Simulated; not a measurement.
# LiFeP (P4/nmm): seeking the equilibrium cell, part 2 of 3

Where does the pressure of LiFeP (P4/nmm) vanish?

DFT r²SCAN, scalar-relativistic, plane waves, PAW.

## 3. Another level, run 2

Contents of input.yaml:

```yaml
crystal:
  lattice:
    - [3.6905317549, 0.0, 0.0]
    - [0.0, 3.6905317549, 0.0]
    - [0.0, 0.0, 5.8610728518]
  atoms:
    - { symbol: Li, position: [0.0, 0.5, 0.6533142564] }
    - { symbol: Li, position: [0.5, 0.0, 0.3466857436] }
    - { symbol: Fe, position: [0.0, 0.0, 0.0], spin: 2.5 }
    - { symbol: Fe, position: [0.5, 0.5, 0.0], spin: 2.5 }
    - { symbol: P, position: [0.5, 0.0, 0.7921623653] }
    - { symbol: P, position: [0.0, 0.5, 0.2078376347] }
basis:
  ecutwfc: 500
  ecutrho_ratio: 4
kpoints:
  mp_grid: { grid: [12, 12, 8] }
hamiltonian:
  xc: r2scan
scf:
  occupations: { method: gaussian, width: 0.05 }
output:
  forces: true
  stress: true
  eigenvalues: true
  populations: true
magnetization:
  spin_polarized: true
relax:
  f_tol: 0.02
  max_steps: 40
  cell: { stress_tol: 0.2, fix: [volume] }
```

Command:

```bash
dft run input.yaml --threads 2 --pin off --max-ram 5120MiB --backend cpu --events-out ev --progress --plain --runs-dir out
```

Log:

```text
Warning: RAYON_NUM_THREADS=2 ignored (pool sized by the plan → 2); use --threads N
Engine: dft, aarch64-unknown-linux-gnu
Pseudopotentials: kind: paw
Pseudopotential: Li, paw, valence charge 3, recommended cutoff 500 eV (meta_gga), Li.paw
Pseudopotential: Fe, paw, valence charge 16, recommended cutoff 500 eV (meta_gga), Fe.paw
Pseudopotential: P, paw, valence charge 5, recommended cutoff 500 eV (meta_gga), P.paw
Functional definition: r2SCAN
  parameter k0 = 0.174
  parameter k1 = 0.065
  parameter a1 = 4.9479
  exchange = r2scan_x(k0 = k0, k1 = k1, a1 = a1)
  correlation = r2scan_c
Crystal: 6 atoms, lattice volume = 79.828 Å³
Basis set: ecut = 500 eV, 2037 PW (Γ), exchange–correlation on 108×108×180 points (64 copies of the dense FFT grid, shifted against one another)
Bands: 33, of which v1, the nominal top of the filled ones, is band 24 counted from 1 (23 counted from 0)
Symmetry: 16 space group operations
Space group: P4/nmm (ITA 129), of the structure as read, at distance tolerance 4.3e-5 Å
Magnetic group: BNS 129.411 (UNI 1071), of the structure as read, at distance tolerance 4.3e-5 Å
k-points: 140 of 1152
Non-local potential: Li, projectors of the file, l = 0: 3, l = 1: 2, l = 2: 1
Non-local potential: Fe, projectors of the file, l = 0: 3, l = 1: 2, l = 2: 3, l = 3: 1
Non-local potential: P, projectors of the file, l = 0: 2, l = 1: 2, l = 2: 2
PAW form: soft (Blöchl's): semilocal exchange-correlation on the pseudo side does not see the compensation charge
PAW frozen core: Fe, regenerated for the run's functional (the file was generated under x = pbe(κ = 0.804, μ = 0.2195149727645171), c = pbe(β = 0.06672455060314922))
PAW frozen core: P, regenerated for the run's functional (the file was generated under x = pbe(κ = 0.804, μ = 0.2195149727645171), c = pbe(β = 0.06672455060314922))
PAW one-centre angular grid: Li, 302 points (default); XC on 327 of its mesh's 2665 points in the sphere
PAW one-centre angular grid: Fe, 590 points (default); XC on 160 Gauss nodes
PAW one-centre angular grid: P, 302 points (default); XC on 160 Gauss nodes
Initial density: superposition of atomic densities (chi_scale 0.1, normalization cell, long waves kept (reshape's long-wave potential 0.02 eV rms))
Starting moments: Σ|m| = 5 μB on 2 of 6 sites
Initial wavefunctions: pseudopotential atomic-orbital guess
Functional: x = r2scan, c = r2scan; τ floored in thin density (d = 2e-4 eV/Å³)
iter 1 solved again at ethr=2.12e-3 eV; its pass at ethr=3.10e-3 eV (dr2=1.02e0 eV) is discarded
SCF iter   1: F=—  HF=-10900.692145 eV  |F-HF|=—  |Δ(HF+E_count)|=         —  Δρ=2.95e-2 (↑1.39e-2 ↓2.95e-2)  dr2=1.34e0  dr2_τ=2.74e-2  dr2_m=8.17e-2  M=4.585 μB ∫|m|=4.954 μB  β_m=1.00  ethr=2.12e-3  ⟨swp⟩=3.2  Hψ=60444  notcnv=0
Mixer restart at iter 1: flushing history
preconditioner: auto → Kerker (q_TF=auto, 2.507 Å⁻¹)  [metal: Δε(μ)=0.001 eV  Ē_g=8.613 eV  σ=0.050 eV  W_gap=0.01  n_scr=20 (ndim 8)  ℏωp=22.0 eV  f_vac=0.000  D(μ)=5.23/eV (n_scr^D=50)]
spin=Collinear: Kerker preconditioning applied to the charge; magnetization (m = ρ↑ − ρ↓) channel mixes plain (no charge-response kernel on spin).
SCF iter   2: F=—  HF=-10900.783256 eV  |F-HF|=—  |Δ(HF+E_count)|=   9.11e-2  Δρ=1.44e-2 (↑1.37e-2 ↓1.44e-2)  dr2=1.15e0  dr2_τ=2.36e-3  dr2_m=8.47e-3  M=4.530 μB ∫|m|=5.013 μB  β_m=1.00  ethr=2.12e-3  ⟨swp⟩=3.2  Hψ=18301  notcnv=0  defer=814  κ⁻¹=1.0e0(r=1)
SCF iter   3: F=—  HF=-10901.419141 eV  |F-HF|=—  |Δ(HF+E_count)|=   6.36e-1  Δρ=1.41e-2 (↑1.11e-2 ↓1.41e-2)  dr2=1.10e0  dr2_τ=1.91e-3  dr2_m=3.30e-3  M=4.440 μB ∫|m|=4.950 μB  β_m=1.00  ethr=2.12e-3  ⟨swp⟩=2.0  Hψ=12959  notcnv=0  defer=911  κ⁻¹=1.5e-2(r=2)
SCF iter   4: F=—  HF=-10902.556585 eV  |F-HF|=—  |Δ(HF+E_count)|=    1.14e0  Δρ=1.09e-2 (↑8.11e-3 ↓1.09e-2)  dr2=8.18e-1  dr2_τ=9.68e-4  dr2_m=3.89e-3  M=4.141 μB ∫|m|=4.707 μB  β_m=1.00  ethr=2.12e-3  ⟨swp⟩=2.3  Hψ=12358  notcnv=0  defer=920  κ⁻¹=8.3e-3(r=3)
SCF iter   5: F=—  HF=-10902.494757 eV  |F-HF|=—  |Δ(HF+E_count)|=   6.18e-2  Δρ=8.16e-3 (↑6.88e-3 ↓8.16e-3)  dr2=2.27e-1  dr2_τ=1.79e-3  dr2_m=6.93e-3  M=3.249 μB ∫|m|=4.123 μB  β_m=1.00  ethr=1.71e-3  ⟨swp⟩=3.3  Hψ=20728  notcnv=0  defer=900  κ⁻¹=2.7e-3(r=4)
SCF iter   6: F=—  HF=-10904.581846 eV  |F-HF|=—  |Δ(HF+E_count)|=         —  Δρ=8.36e-2 (↑8.36e-2 ↓8.23e-2)  dr2=4.10e-1  dr2_τ=6.63e-2  dr2_m=4.89e0  M=0.685 μB ∫|m|=1.583 μB  β_m=1.00  ethr=4.72e-4  ⟨swp⟩=2.6  Hψ=18063  notcnv=0  defer=921
Mixer restart at iter 6: flushing history
SCF iter   7: F=—  HF=-10903.571613 eV  |F-HF|=—  |Δ(HF+E_count)|=    1.01e0  Δρ=1.37e-2 (↑1.37e-2 ↓5.14e-3)  dr2=7.47e-2  dr2_τ=8.59e-4  dr2_m=5.74e-2  M=0.715 μB ∫|m|=1.231 μB  β_m=1.00  ethr=1.04e-4  ⟨swp⟩=3.7  Hψ=21681  notcnv=0  defer=916
SCF iter   8: F=—  HF=-10903.588197 eV  |F-HF|=—  |Δ(HF+E_count)|=   1.66e-2  Δρ=4.87e-3 (↑4.87e-3 ↓2.44e-3)  dr2=3.43e-2  dr2_τ=4.01e-4  dr2_m=4.34e-3  M=0.710 μB ∫|m|=1.140 μB  β_m=1.00  ethr=1.04e-4  ⟨swp⟩=2.6  Hψ=19108  notcnv=0  defer=1155  κ⁻¹=1.0e0(r=1)
SCF iter   9: F=—  HF=-10903.602565 eV  |F-HF|=—  |Δ(HF+E_count)|=   1.44e-2  Δρ=1.92e-3 (↑1.92e-3 ↓1.80e-3)  dr2=1.74e-2  dr2_τ=6.09e-5  dr2_m=3.99e-5  M=0.700 μB ∫|m|=1.085 μB  β_m=1.00  ethr=7.14e-5  ⟨swp⟩=2.0  Hψ=11815  notcnv=0  defer=1155  κ⁻¹=2.5e-2(r=2)
SCF iter  10: F=—  HF=-10903.624242 eV  |F-HF|=—  |Δ(HF+E_count)|=   2.17e-2  Δρ=9.36e-4 (↑9.36e-4 ↓7.52e-4)  dr2=1.95e-3  dr2_τ=2.12e-5  dr2_m=1.70e-4  M=0.686 μB ∫|m|=1.034 μB  β_m=1.00  ethr=3.62e-5  ⟨swp⟩=2.0  Hψ=17186  notcnv=0  defer=1155  κ⁻¹=5.8e-3(r=3)
SCF iter  11: F=—  HF=-10903.622457 eV  |F-HF|=—  |Δ(HF+E_count)|=   1.78e-3  Δρ=7.92e-4 (↑7.92e-4 ↓5.72e-4)  dr2=6.77e-4  dr2_τ=8.06e-6  dr2_m=5.25e-5  M=0.687 μB ∫|m|=1.040 μB  β_m=1.00  ethr=4.07e-6  ⟨swp⟩=2.0  Hψ=16366  notcnv=0  defer=1155  κ⁻¹=1.1e-3(r=4)
SCF iter  12: F=—  HF=-10903.623994 eV  |F-HF|=—  |Δ(HF+E_count)|=   1.54e-3  Δρ=4.07e-4 (↑4.07e-4 ↓3.82e-4)  dr2=3.65e-4  dr2_τ=3.90e-6  dr2_m=7.83e-6  M=0.696 μB ∫|m|=1.064 μB  β_m=1.00  ethr=1.41e-6  ⟨swp⟩=2.0  Hψ=16775  notcnv=0  defer=1155  κ⁻¹=3.6e-4(r=5)
SCF iter  13: F=—  HF=-10903.624581 eV  |F-HF|=—  |Δ(HF+E_count)|=   5.87e-4  Δρ=2.74e-4 (↑2.74e-4 ↓2.56e-4)  dr2=1.87e-4  dr2_τ=1.47e-6  dr2_m=5.06e-6  M=0.699 μB ∫|m|=1.071 μB  β_m=1.00  ethr=7.61e-7  ⟨swp⟩=2.3  Hψ=12247  notcnv=0  defer=1155  κ⁻¹=3.6e-4(r=6)
SCF iter  14: F=—  HF=-10903.625039 eV  |F-HF|=—  |Δ(HF+E_count)|=   4.58e-4  Δρ=1.77e-4 (↑1.59e-4 ↓1.77e-4)  dr2=2.15e-5  dr2_τ=3.29e-7  dr2_m=9.23e-6  M=0.704 μB ∫|m|=1.081 μB  β_m=1.00  ethr=3.90e-7  ⟨swp⟩=2.0  Hψ=15990  notcnv=0  defer=1155  κ⁻¹=1.1e-5(r=7)
SCF iter  15: F=—  HF=-10903.625229 eV  |F-HF|=—  |Δ(HF+E_count)|=   1.90e-4  Δρ=1.54e-4 (↑6.25e-5 ↓1.54e-4)  dr2=7.72e-6  dr2_τ=1.31e-7  dr2_m=3.41e-6  M=0.708 μB ∫|m|=1.092 μB  β_m=1.00  ethr=4.48e-8  ⟨swp⟩=2.4  Hψ=16354  notcnv=0  defer=1155  κ⁻¹=4.0e-6(r=8)
SCF iter  16: F=—  HF=-10903.625286 eV  |F-HF|=—  |Δ(HF+E_count)|=   5.68e-5  Δρ=1.35e-4 (↑5.72e-5 ↓1.35e-4)  dr2=8.47e-6  dr2_τ=8.80e-8  dr2_m=1.48e-6  M=0.711 μB ∫|m|=1.099 μB  β_m=1.00  ethr=1.61e-8  ⟨swp⟩=2.4  Hψ=16308  notcnv=0  defer=1155  κ⁻¹=3.4e-6(r=8)
SCF iter  17: F=—  HF=-10903.625327 eV  |F-HF|=—  |Δ(HF+E_count)|=   4.09e-5  Δρ=9.69e-5 (↑5.73e-5 ↓9.69e-5)  dr2=3.91e-6  dr2_τ=6.48e-8  dr2_m=4.48e-7  M=0.714 μB ∫|m|=1.106 μB  β_m=1.00  ethr=1.61e-8  ⟨swp⟩=2.1  Hψ=16034  notcnv=0  defer=1155  κ⁻¹=4.8e-6(r=8)
SCF iter  18: F=—  HF=-10903.625360 eV  |F-HF|=—  |Δ(HF+E_count)|=   3.26e-5  Δρ=5.57e-5 (↑5.57e-5 ↓4.96e-5)  dr2=3.14e-6  dr2_τ=3.73e-8  dr2_m=2.57e-7  M=0.717 μB ∫|m|=1.114 μB  β_m=1.00  ethr=8.15e-9  ⟨swp⟩=3.0  Hψ=17609  notcnv=0  defer=1155  κ⁻¹=2.2e-5(r=8)
SCF iter  19: F=—  HF=-10903.625363 eV  |F-HF|=—  |Δ(HF+E_count)|=   2.81e-6  Δρ=3.41e-5 (↑2.28e-5 ↓3.41e-5)  dr2=7.37e-7  dr2_τ=6.39e-9  dr2_m=1.04e-7  M=0.718 μB ∫|m|=1.118 μB  β_m=1.00  ethr=6.55e-9  ⟨swp⟩=2.0  Hψ=16061  notcnv=0  defer=1155  κ⁻¹=1.2e-4(r=8)
SCF iter  20: F=—  HF=-10903.625368 eV  |F-HF|=—  |Δ(HF+E_count)|=   5.56e-6  Δρ=9.25e-6 (↑6.72e-6 ↓9.25e-6)  dr2=1.03e-7  dr2_τ=1.16e-9  dr2_m=1.49e-8  M=0.719 μB ∫|m|=1.119 μB  β_m=1.00  ethr=1.54e-9  ⟨swp⟩=2.8  Hψ=16762  notcnv=0  defer=1155  κ⁻¹=1.7e-4(r=8)
SCF iter  21: F=—  HF=-10903.625368 eV  |F-HF|=—  |Δ(HF+E_count)|=   1.41e-8  Δρ=5.92e-6 (↑4.54e-6 ↓5.92e-6)  dr2=3.03e-8  dr2_τ=5.45e-10  dr2_m=6.95e-9  M=0.719 μB ∫|m|=1.119 μB  β_m=1.00  ethr=2.14e-10  ⟨swp⟩=2.3  Hψ=16175  notcnv=0  defer=1155  κ⁻¹=4.1e-5(r=8)
SCF iter  22: F=—  HF=-10903.625368 eV  |F-HF|=—  |Δ(HF+E_count)|=   6.09e-9  Δρ=4.04e-6 (↑4.04e-6 ↓3.82e-6)  dr2=7.83e-9  dr2_τ=2.25e-10  dr2_m=8.61e-9  M=0.719 μB ∫|m|=1.120 μB  β_m=1.00  ethr=6.32e-11  ⟨swp⟩=2.8  Hψ=16724  notcnv=0  defer=1155  κ⁻¹=6.3e-5(r=8)
SCF iter  23: F=—  HF=-10903.625368 eV  |F-HF|=—  |Δ(HF+E_count)|=   2.74e-8  Δρ=6.06e-6 (↑2.04e-6 ↓6.06e-6)  dr2=3.15e-8  dr2_τ=3.06e-10  dr2_m=9.15e-9  M=0.719 μB ∫|m|=1.119 μB  β_m=1.00  ethr=1.63e-11  ⟨swp⟩=10.5  Hψ=49182  notcnv=0  κ⁻¹=1.3e-4(r=8)
SCF iter  24: F=-10903.625368 eV  HF=-10903.625368 eV  |F-HF|=1.29e-8  |Δ(HF+E_count)|=   6.07e-8  Δρ=1.36e-6 (↑1.36e-6 ↓6.91e-7)  dr2=1.39e-9  dr2_τ=3.39e-11  dr2_m=3.87e-10  M=0.719 μB ∫|m|=1.119 μB  ethr=1.63e-11  ⟨swp⟩=4.0  Hψ=27973  notcnv=0
SCF 1 converged in 24 iterations: F = -10903.625368 eV  dr2 = 1.39e-9
relax step   1: F+E_penalty+E_count = -10903.62536812 eV  Δ(F+E_penalty+E_count) = +0.000e0 eV  max|allowed force component| = 1.952e-1 eV/Å  Δτ_max = 0.0000 Å  P = -2.130 GPa  Ω = 79.828 Å³  fix = [volume]  reactions: volume -2.130 GPa  (24 SCF iters, dr2 threshold 1.00e-7 eV, accepted)
[... 21 lines left out ...]
relax step   2: F+E_penalty+E_count = -10903.63168710 eV  Δ(F+E_penalty+E_count) = -6.319e-3 eV  max|allowed force component| = 8.403e-2 eV/Å  Δτ_max = 0.0078 Å  P = -1.571 GPa  Ω = 79.828 Å³  energy of the carried Pulay correction = +2.165e-17 eV  fix = [volume]  reactions: volume -1.571 GPa  (13 SCF iters, dr2 threshold 6.00e-7 eV, accepted)
[... 18 lines left out ...]
relax step   3: F+E_penalty+E_count = -10903.63254088 eV  Δ(F+E_penalty+E_count) = -8.538e-4 eV  max|allowed force component| = 2.054e-2 eV/Å  Δτ_max = 0.0053 Å  P = -1.262 GPa  Ω = 79.828 Å³  energy of the carried Pulay correction = +2.165e-17 eV  fix = [volume]  reactions: volume -1.262 GPa  (14 SCF iters, dr2 threshold 4.41e-7 eV, accepted)
[... 16 lines left out ...]
relax step   4: F+E_penalty+E_count = -10903.63259805 eV  Δ(F+E_penalty+E_count) = -5.717e-5 eV  max|allowed force component| = 3.083e-3 eV/Å  Δτ_max = 0.0022 Å  P = -1.207 GPa  Ω = 79.828 Å³  energy of the carried Pulay correction = +2.165e-17 eV  fix = [volume]  reactions: volume -1.207 GPa  (12 SCF iters, dr2 threshold 2.64e-8 eV, accepted)
[... 16 lines left out ...]
relax step   5: F+E_penalty+E_count = -10903.63260718 eV  Δ(F+E_penalty+E_count) = -9.132e-6 eV  max|allowed force component| = 3.100e-3 eV/Å  Δτ_max = 0.0000 Å  P = -1.208 GPa  Ω = 79.828 Å³  fix = [volume]  reactions: volume -1.208 GPa  stress off target by 1.88e-2 GPa on what of the cell is left free  SCF on the basis re-selected at this cell (its energy is not comparable with the rows above)  (11 SCF iters)
basis re-selected at this cell: Δ(F+E_penalty+E_count) = -9.132e-6 eV, ΔP = -0.001 GPa vs the last step (what re-selecting the basis moved, of the pressure what is left beyond the Pulay correction that the steps carried, after the strain that the cell walked since its last selection, with what the two solves' SCF thresholds leave and, on support functions, any second-order correction that the steps lacked; it is no measure of the basis error at this ecutwfc). This SCF's stress stands 1.88e-2 GPa from its target on what of the cell is left free (relax.cell.stress_tol is 2.00e-1 GPa) and its largest allowed force component is 3.10e-3 eV/Å (relax.f_tol is 2.00e-2 eV/Å): within both
SCF converged after 11 iterations
Stability not checked: this state was not tested for a lower state beside it, because the mixer in use, unlike msr1, does not test its closes by its own steps (another_mixer; see scf.mixing.algorithm and scf.lower_state_search)
Magnetization: 0.7003 μB (24.3501 up, 23.6499 down)
Absolute magnetization: 1.0662 μB (∫|ρ↑−ρ↓|, with the PAW one-centre terms)
Spin contamination: 0.0576 ħ² per cell (⟨S²⟩ above its minimum at these occupations)
Per-site moments (μB) at R_I (Å): [(-0.009497141983815557, 1.0950897059698672), (-0.009497141983815415, 1.0950897059698674), (0.4174591689761688, 0.9082204381958507), (0.4174591689761688, 0.9082204381958507), (-0.038205185753468, 0.9082204381958509), (-0.03820518575346778, 0.9082204381958507)]
Free energy (F): -10903.632607 eV
Harris-Foulkes:  -10903.632607 eV  (|F-HF|=6.33e-10)
Internal energy: -10903.628919 eV  (E = F + TS)
E sigma→0 (E₀):  -10903.630763 eV
Entropy (-TS):   -0.003688 eV (-0.615 meV/atom)
Fermi energy:    9.843078 eV
--- Per-component energies (eV) ---
  E_band       = -849.463322
  E_kinetic    = 906.514392
  E_local      = -8375.039832  (includes V_loc(G=0)·N_el)
  E_nonlocal   = 432.978595
  E_hartree    = 3671.795594
  E_xc         = -370.831912
  E_vxc        = -506.937416  (∫ρ·V_xc dr)
  E_paw        = -3948.107217  (= ΣΔE_a)
  E_vpaw       = -683.588107  (= ΣTr[D̂ρ^β])
  E_aug_tail   = 0.000318  (compensation charges beyond the density's cutoff)
  E_vtau       = 33.018972  (kinetic-family band-sum trace: ∫τ·v_τ [+ j·A + Jᵃ·Aᵃ] dr)
  E_ewald      = -3220.178223
  E_core_change = -0.760634  (= ΣΔE_core)
  E_smearing   = -0.003688  (= −TS)
  E_closure    = 0.000000  (closes the sum)
  Σ components = -10903.632607   (vs F -10903.632607, Δ=0.00e0)
--- Forces (eV/Å), atoms counted from 1 ---
  atom   1  Li     0.00000000     0.00000000     0.00309984
  atom   2  Li     0.00000000     0.00000000    -0.00309984
  atom   3  Fe     0.00000000     0.00000000    -0.00000000
  atom   4  Fe     0.00000000     0.00000000     0.00000000
  atom   5  P      0.00000000     0.00000000     0.00021659
  atom   6  P      0.00000000     0.00000000    -0.00021659
  max |Σ_I F_I| component: 1.66e-16 eV/Å
--- Stress (GPa, compression-positive) ---
       -1.199046       0.000000       0.000000
        0.000000      -1.199046       0.000000
        0.000000       0.000000      -1.227246
  P = ⅓ Tr σ = -1.2084 GPa (-12.084 kbar)
--- Band table (eV; the first three rows and the last of 280) ---
  k-point 0 ↑: bands = ["-80.4426", "-80.4052", "-45.2715", "-45.2715", "-45.1700", "-45.1287", "-45.1040", "-45.1040", "-37.8831", "-37.8748", "-3.3585", "-1.3306", "3.8650", "4.7266", "5.4428", "5.4428", "6.6573", "6.6573", "6.7080", "8.7808", "8.8734", "9.5378", "9.5792", "9.5792", "10.7119", "12.0238", "13.1473", "13.1473", "14.4010", "15.1850", "15.3932", "15.8024", "16.0099"]
[... 3 lines left out ...]
--- Relaxed structure (4 steps of the walk, 4 accepted, 1 SCFs on fresh bases) ---
  F+E_penalty+E_count = -10903.63260718 eV   max|allowed force component| = 3.100e-3 eV/Å   (the final SCF, on the basis selected at the relaxed cell)
  cell:  # Å, volume = 79.8280 Å³
    - [3.671557378668817, -4.642696481649911e-35, 0.0]
    - [-4.642696481649911e-35, 3.671557378668817, 0.0]
    - [0.0, 0.0, 5.921808694142256]
  atoms:
    - { symbol: Li, position: [9.003392787266133e-37, 0.5000000000000001, 0.653572348534982] }
    - { symbol: Li, position: [0.5000000000000001, -9.51301879409254e-37, 0.3464276514650178] }
    - { symbol: Fe, position: [2.938843306032157e-36, -7.4745147667869894e-37, 2.466447582550325e-20] }
    - { symbol: Fe, position: [0.5000000000000001, 0.5000000000000001, 2.4664475825502984e-20] }
    - { symbol: P, position: [0.5000000000000001, 6.795013424351796e-37, 0.7947303678613373] }
    - { symbol: P, position: [-1.8516411581358686e-36, 0.5000000000000001, 0.20526963213866256] }
--- Löwdin populations: 6 sites ---
  site symbol       q [e]    m [muB]
     0     Li      2.4119    -0.0127
     1     Li      2.4119    -0.0127
     2     Fe     15.7814     0.4415
     3     Fe     15.7814     0.4415
     4      P      5.4384    -0.0669
     5      P      5.4384    -0.0669
  spilling = 0.015347 (of n_electrons = 48.000000)
```

It took 6.3 min on 2 threads of Arm Neoverse V2, shared host; peak memory 1 GiB.

The steps of the relaxation:

```tsv
step	energy from step 1 (meV/atom)	largest force component (eV/Å)	pressure (GPa)	volume (Å³/atom)
1	0.0	0.195	-2.13	13.305
2	-1.1	0.084	-1.57	13.305
3	-1.2	0.021	-1.26	13.305
4	-1.2	0.003	-1.21	13.305
5	-1.2	0.003	-1.21	13.305
```

Step 1 is the start. Step 5 repeats the geometry before it on a plane-wave basis chosen anew for the final cell, which leaves the energy as it was. The run keeps the 16 symmetry operations that it found, so it can't reach a distortion that breaks them.

In short: volume 13.305 Å³/atom, pressure -1.21 GPa, a metal on this mesh, moments in the atoms' spheres Fe 0.42 μB.

(Part 2 of 3 ends here.)
